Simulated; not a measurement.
**SiGeF (quartet): from a generated start to a stationary point**

Aim: relax a generated start of SiGeF (quartet) and see which bonds hold.

Computed with an electronic-structure code, Gaussian basis. Level: UKS PBE0/def2-TZVP.

**1. Starting geometry**

3 atoms, charge 0, spin multiplicity 4.

Atoms are counted from 1 here; the program's logs count them from 0.

Bond lengths: F1–Si2 1.683 Å, Si2–Ge3 2.288 Å. Angles: F1–Si2–Ge3 113.2°.

Coordinates:

```xyz
3
FGeSi
F    -2.3221   -0.2966   -0.0032
Si   -1.0390    0.7921    0.0065
Ge    1.0091   -0.2287   -0.0017
```

The start was built by rule and, where that kept it together, relaxed with GFN2-xTB. Sticks and bond lists go by distance. No spin-orbit coupling is included. 

**2. Relaxation**

in.yaml reads:

```yaml
crystal:
  periodic: [false, false, false]
  atoms:
    - {symbol: F, position_ang: [-2.322116, -0.296577, -0.003235]}
    - {symbol: Si, position_ang: [-1.039015, 0.792103, 0.006507]}
    - {symbol: Ge, position_ang: [1.009055, -0.228691, -0.001670]}
basis:
  gaussian: {orbitals: def2-TZVP}
magnetization: {spin_polarized: true, initial_magnetization: 3}
hamiltonian: {xc: pbe0}
relax: {f_tol: 0.004, max_steps: 80}
```

Command:

```
$ dft run in.yaml --threads 1 --pin off --events-out ev --progress --plain --max-ram 2176MiB
```

What it wrote:

```text
Functional definition: PBE0
  name "PBE0"
  cite "Adamo & Barone, J. Chem. Phys. 110, 6158 (1999) doi:10.1063/1.478522"
  cite "Perdew, Burke & Ernzerhof, Phys. Rev. Lett. 77, 3865 (1996) doi:10.1103/PhysRevLett.77.3865"
  parent pbe
  parameter a = 0.25
  parameter kappa = 0.804
  parameter beta = 0.06672455060314922
  exchange = (1 - a)*pbe_x(kappa = kappa, mu = beta*pi^2/3) + a*exact_x
  correlation = pbe_c(beta = beta)
825 factors; their error is unknown
mean field evaluation 1: about -67097.7143 eV, gradient 2.4e1 eV
mean field evaluation 2: about -67091.1791 eV, gradient 5.2e1 eV
mean field evaluation 4: about -67099.5767 eV, gradient 1.7e0 eV
mean field evaluation 8: about -67099.9106 eV, gradient 1.1e-1 eV
mean field evaluation 16: about -67099.9107 eV, gradient 7.9e-5 eV
mean field -67099.91065908 eV, -2465.8762347680 hartree, gradient 7.9e-5 eV, S^2 3.754598; 0 other end points of the search recorded, 0 dependent functions left out
the calculation of the forces begins
reference -67099.91068359 eV, -2465.8762356691 hartree; 29, 26 occupied and 87, 90 virtual orbitals, 825 factors
relax step   1: F+E_penalty+E_count = -67099.91065908 eV  Δ(F+E_penalty+E_count) = +0.000e0 eV  max|allowed force component| = 2.258e0 eV/Å  Δτ_max = 0.0000 Å  (35 SCF iters, accepted)
these checks for a lower state are left out or cut short: starts, cluster_reference, orbital_swaps, neighbouring_geometries, increment
825 factors; their error is unknown
mean field -67099.99743753 eV, -2465.8794238173 hartree, gradient 2.4e-5 eV, S^2 3.755134; 0 other end points of the search recorded, 0 dependent functions left out
the calculation of the forces begins
reference -67099.99746270 eV, -2465.8794247425 hartree; 29, 26 occupied and 87, 90 virtual orbitals, 825 factors
relax step   2: F+E_penalty+E_count = -67099.99743753 eV  Δ(F+E_penalty+E_count) = -8.678e-2 eV  max|allowed force component| = 1.134e0 eV/Å  Δτ_max = 0.0478 Å  (39 SCF iters, accepted)
these checks for a lower state are left out or cut short: starts, cluster_reference, orbital_swaps, neighbouring_geometries, increment
825 factors; their error is unknown
mean field evaluation 32: about -67100.0324 eV, gradient 1.3e-5 eV
mean field -67100.03238323 eV, -2465.8807080481 hartree, gradient 1.3e-5 eV, S^2 3.755307; 0 other end points of the search recorded, 0 dependent functions left out
the calculation of the forces begins
reference -67100.03240896 eV, -2465.8807089938 hartree; 29, 26 occupied and 87, 90 virtual orbitals, 825 factors
relax step   3: F+E_penalty+E_count = -67100.03238323 eV  Δ(F+E_penalty+E_count) = -3.495e-2 eV  max|allowed force component| = 1.388e-1 eV/Å  Δτ_max = 0.0358 Å  (38 SCF iters, accepted)
these checks for a lower state are left out or cut short: starts, cluster_reference, orbital_swaps, neighbouring_geometries, increment
825 factors; their error is unknown
mean field -67100.03347997 eV, -2465.8807483527 hartree, gradient 2.3e-5 eV, S^2 3.755313; 0 other end points of the search recorded, 0 dependent functions left out
the calculation of the forces begins
reference -67100.03350571 eV, -2465.8807492987 hartree; 29, 26 occupied and 87, 90 virtual orbitals, 825 factors
relax step   4: F+E_penalty+E_count = -67100.03347997 eV  Δ(F+E_penalty+E_count) = -1.097e-3 eV  max|allowed force component| = 3.003e-2 eV/Å  Δτ_max = 0.0195 Å  (38 SCF iters, accepted)
these checks for a lower state are left out or cut short: starts, cluster_reference, orbital_swaps, neighbouring_geometries, increment
825 factors; their error is unknown
mean field -67100.03356775 eV, -2465.8807515784 hartree, gradient 2.2e-5 eV, S^2 3.755269; 0 other end points of the search recorded, 0 dependent functions left out
the calculation of the forces begins
reference -67100.03359349 eV, -2465.8807525243 hartree; 29, 26 occupied and 87, 90 virtual orbitals, 825 factors
relax step   5: F+E_penalty+E_count = -67100.03356775 eV  Δ(F+E_penalty+E_count) = -8.778e-5 eV  max|allowed force component| = 1.817e-2 eV/Å  Δτ_max = 0.0080 Å  (38 SCF iters, accepted)
these checks for a lower state are left out or cut short: starts, cluster_reference, orbital_swaps, neighbouring_geometries, increment
825 factors; their error is unknown
mean field -67100.03358935 eV, -2465.8807523722 hartree, gradient 2.1e-5 eV, S^2 3.755286; 0 other end points of the search recorded, 0 dependent functions left out
the calculation of the forces begins
reference -67100.03361509 eV, -2465.8807533181 hartree; 29, 26 occupied and 87, 90 virtual orbitals, 825 factors
relax step   6: F+E_penalty+E_count = -67100.03358935 eV  Δ(F+E_penalty+E_count) = -2.160e-5 eV  max|allowed force component| = 1.897e-4 eV/Å  Δτ_max = 0.0021 Å  (32 SCF iters, accepted)
825 factors; their error is unknown
mean field evaluation 64: about -67099.7123 eV, gradient 4.3e-1 eV
mean field -67100.03358935 eV, -2465.8807523722 hartree, gradient 2.1e-5 eV, S^2 3.755286; 1 other end points of the search recorded, 0 dependent functions left out
the calculation of the forces begins
reference -67100.03361509 eV, -2465.8807533181 hartree; 29, 26 occupied and 87, 90 virtual orbitals, 825 factors
Total energy: -67100.03361509 eV, -2465.8807533181 hartree
Atom 0 at    -2.300144    -0.278831    -0.003076 Å, force     0.000057    -0.000115    -0.000001 eV/Å
Atom 1 at    -1.104918     0.798648     0.006544 Å, force    -0.000021     0.000190     0.000002 eV/Å
Atom 2 at     1.052986    -0.252982    -0.001866 Å, force    -0.000036    -0.000074    -0.000001 eV/Å
Dipole moment:     0.098074     0.152085     0.001337 e Å
```

Run time: 36 s. Hardware: 1 thread of Intel Xeon Platinum 8259CL at 2.50GHz, shared host; peak memory 0.29 GiB.

Along the way:

```csv
step,energy from step 1 (eV),largest force component (eV/Å)
1,0.0000,2.2577
2,-0.0868,1.1343
3,-0.1217,0.1388
4,-0.1228,0.0300
5,-0.1229,0.0182
6,-0.1229,0.0002
```

Close pairs (by a distance rule), those that changed most:

```csv
bond,before (Å),after (Å),change (Å)
Si2–Ge3,2.288,2.401,+0.112
F1–Si2,1.683,1.609,-0.074
```

Mulliken charges at the end point, from the report:

```
atom  value (e)
  F1      -0.27
 Si2       0.33
 Ge3      -0.06
```

At the end: Bond lengths: F1–Si2 1.609 Å, Si2–Ge3 2.401 Å. Angles: F1–Si2–Ge3 112.0°.

**3. Results**

| quantity | value |
| --- | --- |
| steps | 6 |
| energy gained | 0.123 eV |
| shift from the start (rms) | 0.051 Å |
| total energy | -67100.0336 eV |
| dipole moment | 0.87 D |
| ⟨S²⟩ | 3.755 |

The bonds of the start are those of the end. Si2–Ge3 went from 2.288 to 2.401 Å. No vibrations were run, so this is a stationary point, not a proven minimum, and this spin need not be the ground state's.
